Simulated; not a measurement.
# CH5AlBrN: a spread of methods and bases

Aim: run CH5AlBrN under a spread of inputs, and see what each costs and gives.

Program: an electronic-structure code, Gaussian basis. Level of theory: the settings change from run to run. These are calculated values, not measurements.

## Step 1: The molecule

The structure was relaxed beforehand with PBE0-D4 in a triple-zeta def2 set.

SMILES `[NH2][AlH][CH2]Br`, 9 atoms, charge 0, spin multiplicity 1.

Atoms are counted from 1 here; the program's logs count them from 0.

Bond lengths: N1–Al2 1.766 Å, N1–H5 1.007 Å, N1–H6 1.007 Å, Al2–C3 1.957 Å, Al2–H7 1.578 Å, C3–Br4 1.989 Å, C3–H8 1.088 Å, C3–H9 1.087 Å. Angles: Al2–N1–H5 125.6°, Al2–N1–H6 124.0°, H5–N1–H6 110.1°, N1–Al2–C3 118.5°, N1–Al2–H7 120.3°, C3–Al2–H7 121.2°, Al2–C3–Br4 91.9°, Al2–C3–H8 119.9°, Al2–C3–H9 120.0°, Br4–C3–H8 105.5°, Br4–C3–H9 105.3°, H8–C3–H9 110.1°.

## Step 2: SVWN5/cc-pVTZ-DK

The input, in.yaml:

```yaml
crystal:
  periodic: [false, false, false]
  atoms:
    - {symbol: N, position_ang: [-0.491799, 1.602878, -0.616941]}
    - {symbol: Al, position_ang: [0.648407, 0.350984, -0.114350]}
    - {symbol: C, position_ang: [-0.041889, -1.208281, 0.845654]}
    - {symbol: Br, position_ang: [0.004341, -2.324954, -0.800043]}
    - {symbol: H, position_ang: [-1.487342, 1.582037, -0.468327]}
    - {symbol: H, position_ang: [-0.244714, 2.391601, -1.192204]}
    - {symbol: H, position_ang: [2.189376, 0.512674, -0.412000]}
    - {symbol: H, position_ang: [-1.077417, -1.225015, 1.178722]}
    - {symbol: H, position_ang: [0.589436, -1.728225, 1.562390]}
basis:
  gaussian: {orbitals: cc-pVTZ-DK}
hamiltonian: {xc: {name: SVWN5}}
```

Launch:

```bash
> dft run in.yaml --threads 4 --pin off --events-out ev --progress --plain --max-ram 10444MiB
```

The log of the run:

```text
Functional definition: SVWN5
  name "SVWN5"
  cite "Dirac, Proc. Camb. Phil. Soc. 26, 376 (1930) doi:10.1017/S0305004100016108"
  cite "Slater, Phys. Rev. 81, 385 (1951) doi:10.1103/PhysRev.81.385"
  cite "Vosko, Wilk & Nusair, Can. J. Phys. 58, 1200 (1980) doi:10.1139/p80-159"
  exchange = slater_x
  correlation = vwn5_c
1290 factors; their error is unknown
mean field evaluation 1: about -79968.8114 eV, gradient 9.9e1 eV
mean field evaluation 2: about -79894.1666 eV, gradient 1.7e2 eV
mean field evaluation 4: about -79986.8867 eV, gradient 2.8e1 eV
mean field evaluation 8: about -79988.5918 eV, gradient 1.5e-1 eV
mean field evaluation 16: about -79988.5759 eV, gradient 1.3e-4 eV
mean field -79988.57587938 eV, -2939.5259453632 hartree, gradient 3.7e-5 eV, S^2 0.000000; 0 other end points of the search recorded, 0 dependent functions left out
reference -79988.57592021 eV, -2939.5259468637 hartree; 33, 33 occupied and 174, 174 virtual orbitals, 1290 factors
Total energy: -79988.57592021 eV, -2939.5259468637 hartree
Relativity: scalar
```

Run time: 1 s. Hardware: 4 threads, shared host.

## Step 3: B3LYP5/x2c-TZVPPall

This run has charge -1, multiplicity 2, atoms shaken by 0.08 Å.

The input, in.yaml:

```yaml
crystal:
  periodic: [false, false, false]
  atoms:
    - {symbol: N, position_ang: [-0.565502, 1.719827, -0.622670]}
    - {symbol: Al, position_ang: [0.521135, 0.477800, -0.055190]}
    - {symbol: C, position_ang: [-0.229122, -1.344715, 0.958745]}
    - {symbol: Br, position_ang: [-0.003389, -2.330087, -0.703473]}
    - {symbol: H, position_ang: [-1.452993, 1.513851, -0.426545]}
    - {symbol: H, position_ang: [-0.288687, 2.347946, -1.360334]}
    - {symbol: H, position_ang: [2.139650, 0.384033, -0.315270]}
    - {symbol: H, position_ang: [-1.085097, -1.163760, 1.148143]}
    - {symbol: H, position_ang: [0.563221, -1.653579, 1.622891]}
basis:
  gaussian: {orbitals: x2c-TZVPPall}
total_charge: -1
magnetization: {spin_polarized: true, initial_magnetization: 1}
hamiltonian: {xc: {name: B3LYP5}}
```

Same command.

The log of the run, cut to the lines that bear on the results:

```text
Functional definition: B3LYP5
  name "B3LYP5"
  cite "Stephens, Devlin, Chabalowski & Frisch, J. Phys. Chem. 98, 11623 (1994) doi:10.1021/j100096a001"
  cite "Becke, Phys. Rev. A 38, 3098 (1988) doi:10.1103/PhysRevA.38.3098"
  cite "Lee, Yang & Parr, Phys. Rev. B 37, 785 (1988) doi:10.1103/PhysRevB.37.785"
  cite "Vosko, Wilk & Nusair, Can. J. Phys. 58, 1200 (1980) doi:10.1139/p80-159"
[...]
1330 factors; their error is unknown
[...]
mean field -80133.35804904 eV, -2944.8465919612 hartree, gradient 2.3e-5 eV, S^2 0.754122; 3 other end points of the search recorded, 0 dependent functions left out
reference -80133.35832425 eV, -2944.8466020750 hartree; 34, 33 occupied and 188, 189 virtual orbitals, 1330 factors
Total energy: -80133.35832425 eV, -2944.8466020750 hartree
Relativity: scalar
```

Wall time 6.5 s (4 threads, shared host); peak memory 0.83 GiB.

⟨S²⟩ 0.754.

## Step 4: B3LYP5/pcseg-2

This run has coordinates scaled by 1.05.

The input, in.yaml:

```yaml
crystal:
  periodic: [false, false, false]
  atoms:
    - {symbol: N, position_ang: [-0.516389, 1.683022, -0.647788]}
    - {symbol: Al, position_ang: [0.680827, 0.368533, -0.120068]}
    - {symbol: C, position_ang: [-0.043983, -1.268695, 0.887936]}
    - {symbol: Br, position_ang: [0.004559, -2.441202, -0.840045]}
    - {symbol: H, position_ang: [-1.561709, 1.661139, -0.491743]}
    - {symbol: H, position_ang: [-0.256949, 2.511181, -1.251814]}
    - {symbol: H, position_ang: [2.298845, 0.538308, -0.432600]}
    - {symbol: H, position_ang: [-1.131287, -1.286265, 1.237658]}
    - {symbol: H, position_ang: [0.618908, -1.814636, 1.640509]}
basis:
  gaussian: {orbitals: pcseg-2}
hamiltonian: {xc: {name: B3LYP5}}
```

Same command.

The log of the run, cut to the lines that bear on the results:

```text
Functional definition: B3LYP5
  name "B3LYP5"
  cite "Stephens, Devlin, Chabalowski & Frisch, J. Phys. Chem. 98, 11623 (1994) doi:10.1021/j100096a001"
  cite "Becke, Phys. Rev. A 38, 3098 (1988) doi:10.1103/PhysRevA.38.3098"
  cite "Lee, Yang & Parr, Phys. Rev. B 37, 785 (1988) doi:10.1103/PhysRevB.37.785"
  cite "Vosko, Wilk & Nusair, Can. J. Phys. 58, 1200 (1980) doi:10.1139/p80-159"
[...]
1232 factors; their error is unknown
[...]
mean field -79249.90655271 eV, -2912.3803482961 hartree, gradient 5.9e-5 eV, S^2 0.000000; 0 other end points of the search recorded, 0 dependent functions left out
reference -79249.90683722 eV, -2912.3803587515 hartree; 33, 33 occupied and 174, 174 virtual orbitals, 1232 factors
Total energy: -79249.90683722 eV, -2912.3803587515 hartree
```

Wall time 1.7 s (4 threads, shared host).

## Step 5: B97M-V/aug-cc-pVTZ

Set apart from the defaults: relativity set to scalar.

The input, in.yaml:

```yaml
crystal:
  periodic: [false, false, false]
  atoms:
    - {symbol: N, position_ang: [-0.491799, 1.602878, -0.616941]}
    - {symbol: Al, position_ang: [0.648407, 0.350984, -0.114350]}
    - {symbol: C, position_ang: [-0.041889, -1.208281, 0.845654]}
    - {symbol: Br, position_ang: [0.004341, -2.324954, -0.800043]}
    - {symbol: H, position_ang: [-1.487342, 1.582037, -0.468327]}
    - {symbol: H, position_ang: [-0.244714, 2.391601, -1.192204]}
    - {symbol: H, position_ang: [2.189376, 0.512674, -0.412000]}
    - {symbol: H, position_ang: [-1.077417, -1.225015, 1.178722]}
    - {symbol: H, position_ang: [0.589436, -1.728225, 1.562390]}
basis:
  gaussian: {orbitals: aug-cc-pVTZ}
hamiltonian: {xc: {name: B97M-V}, pseudopotentials: {relativity: scalar}}
output: {forces: true}
```

Same command.

The log of the run:

```text
Functional definition: B97M-V
  name "B97M-V"
  cite "Mardirossian & Head-Gordon, J. Chem. Phys. 142, 074111 (2015) doi:10.1063/1.4907719"
  cite "Becke, J. Chem. Phys. 107, 8554 (1997) doi:10.1063/1.475007"
  cite "Vydrov & Van Voorhis, J. Chem. Phys. 133, 244103 (2010) doi:10.1063/1.3521275"
  # Of w^i u^j: cxij and so on, Table III.
  parameter cx00 = 1.000
  parameter cx01 = 1.308
  parameter cx02 = 1.901
  parameter cx10 = 0.416
  parameter cx11 = 3.070
  parameter css00 = 1.000
  parameter css02 = -1.855
  parameter css10 = -5.668
  parameter css32 = -20.497
  parameter css42 = -20.364
  parameter cos00 = 1.000
  parameter cos01 = 1.573
  parameter cos03 = -6.298
  parameter cos10 = 2.535
  parameter cos32 = -6.427
  parameter b = 6.0
  parameter c = 0.01
  gx(w, u) = cx00 + cx01*u + cx02*u^2 + (cx10 + cx11*u)*w
  gss(w, u) = css00 + css02*u^2 + css10*w + (css32*w^3 + css42*w^4)*u^2
  gos(w, u) = cos00 + cos01*u + cos03*u^3 + cos10*w + cos32*w^3*u^2
  exchange = spin_sum(e_x_unif_s*gx(b97_w, b97_u_x))
  correlation = spin_sum(e_c_pw_mod_same_spin*gss(b97_w, b97_u_same))
      + integral(e_c_pw_mod_opposite_spin*gos(b97_w_opposite, b97_u_opposite)) + vv10(b, c)
1513 factors; their error is unknown
mean field evaluation 1: about -79908.3987 eV, gradient 9.0e1 eV
mean field evaluation 2: about -79849.6285 eV, gradient 1.5e2 eV
mean field evaluation 4: about -79924.8527 eV, gradient 1.9e1 eV
mean field evaluation 8: about -79925.6769 eV, gradient 8.1e-2 eV
mean field evaluation 16: about -79925.6472 eV, gradient 2.7e-4 eV
mean field -79925.64719177 eV, -2937.2133587480 hartree, gradient 5.0e-5 eV, S^2 0.000000; 0 other end points of the search recorded, 0 dependent functions left out
the calculation of the forces begins
reference -79925.64729786 eV, -2937.2133626468 hartree; 33, 33 occupied and 283, 283 virtual orbitals, 1513 factors
Total energy: -79925.64729786 eV, -2937.2133626468 hartree
Relativity: scalar
Atom 0 at    -0.491799     1.602878    -0.616941 Å, force    -0.021029     0.050939    -0.044634 eV/Å
Atom 1 at     0.648407     0.350984    -0.114350 Å, force    -0.004670    -0.154514    -0.001837 eV/Å
Atom 2 at    -0.041889    -1.208281     0.845654 Å, force     0.026526     0.039444     0.000525 eV/Å
Atom 3 at     0.004341    -2.324954    -0.800043 Å, force    -0.037219     0.212179     0.336472 eV/Å
Atom 4 at    -1.487342     1.582037    -0.468327 Å, force     0.210569     0.046738    -0.064454 eV/Å
Atom 5 at    -0.244714     2.391601    -1.192204 Å, force    -0.123491    -0.139883     0.134640 eV/Å
Atom 6 at     2.189376     0.512674    -0.412000 Å, force    -0.100666     0.022488     0.001081 eV/Å
Atom 7 at    -1.077417    -1.225015     1.178722 Å, force     0.248994    -0.121109    -0.158461 eV/Å
Atom 8 at     0.589436    -1.728225     1.562390 Å, force    -0.199014     0.043717    -0.203333 eV/Å
Dipole moment:    -0.234581     0.201929     0.227513 e Å
```

Wall time 11 s (4 threads, shared host); peak memory 0.67 GiB.

Largest force 0.400 eV/Å, dipole 1.85 D.

## Step 6: SPW92/cc-pVTZ

Options: a point charge of 2.00 e beside it, relativity set to scalar.

in.yaml: that of step 5 with these lines changed.

```diff
@@ -13,4 +13,3 @@
 basis:
-  gaussian: {orbitals: aug-cc-pVTZ}
-hamiltonian: {xc: {name: B97M-V}, pseudopotentials: {relativity: scalar}}
-output: {forces: true}
+  gaussian: {orbitals: cc-pVTZ, point_charges: [{charge: 2.00, position_ang: [6.081, 0.171, 0.433]}]}
+hamiltonian: {xc: {name: SPW92}, pseudopotentials: {relativity: scalar}}
```

Launched as before.

The log of the run:

```text
Functional definition: SPW92
  name "SPW92"
  cite "Dirac, Proc. Camb. Phil. Soc. 26, 376 (1930) doi:10.1017/S0305004100016108"
  cite "Slater, Phys. Rev. 81, 385 (1951) doi:10.1103/PhysRev.81.385"
  cite "Perdew & Wang, Phys. Rev. B 45, 13244 (1992) doi:10.1103/PhysRevB.45.13244"
  exchange = slater_x
  correlation = pw_c
1286 factors; their error is unknown
mean field evaluation 1: about -79770.8897 eV, gradient 9.9e1 eV
mean field evaluation 2: about -79689.9812 eV, gradient 1.7e2 eV
mean field evaluation 4: about -79789.0640 eV, gradient 2.9e1 eV
mean field evaluation 8: about -79791.0209 eV, gradient 1.8e-1 eV
mean field evaluation 16: about -79791.0051 eV, gradient 1.9e-4 eV
mean field -79791.00509156 eV, -2932.2653528291 hartree, gradient 8.2e-5 eV, S^2 0.000000; 0 other end points of the search recorded, 0 dependent functions left out
reference -79791.00513383 eV, -2932.2653543825 hartree; 33, 33 occupied and 174, 174 virtual orbitals, 1286 factors
Total energy: -79791.00513383 eV, -2932.2653543825 hartree
Relativity: scalar
```

Run time: 0.95 s. Hardware: 4 threads, shared host.

(Part 1 of 2 ends here.)
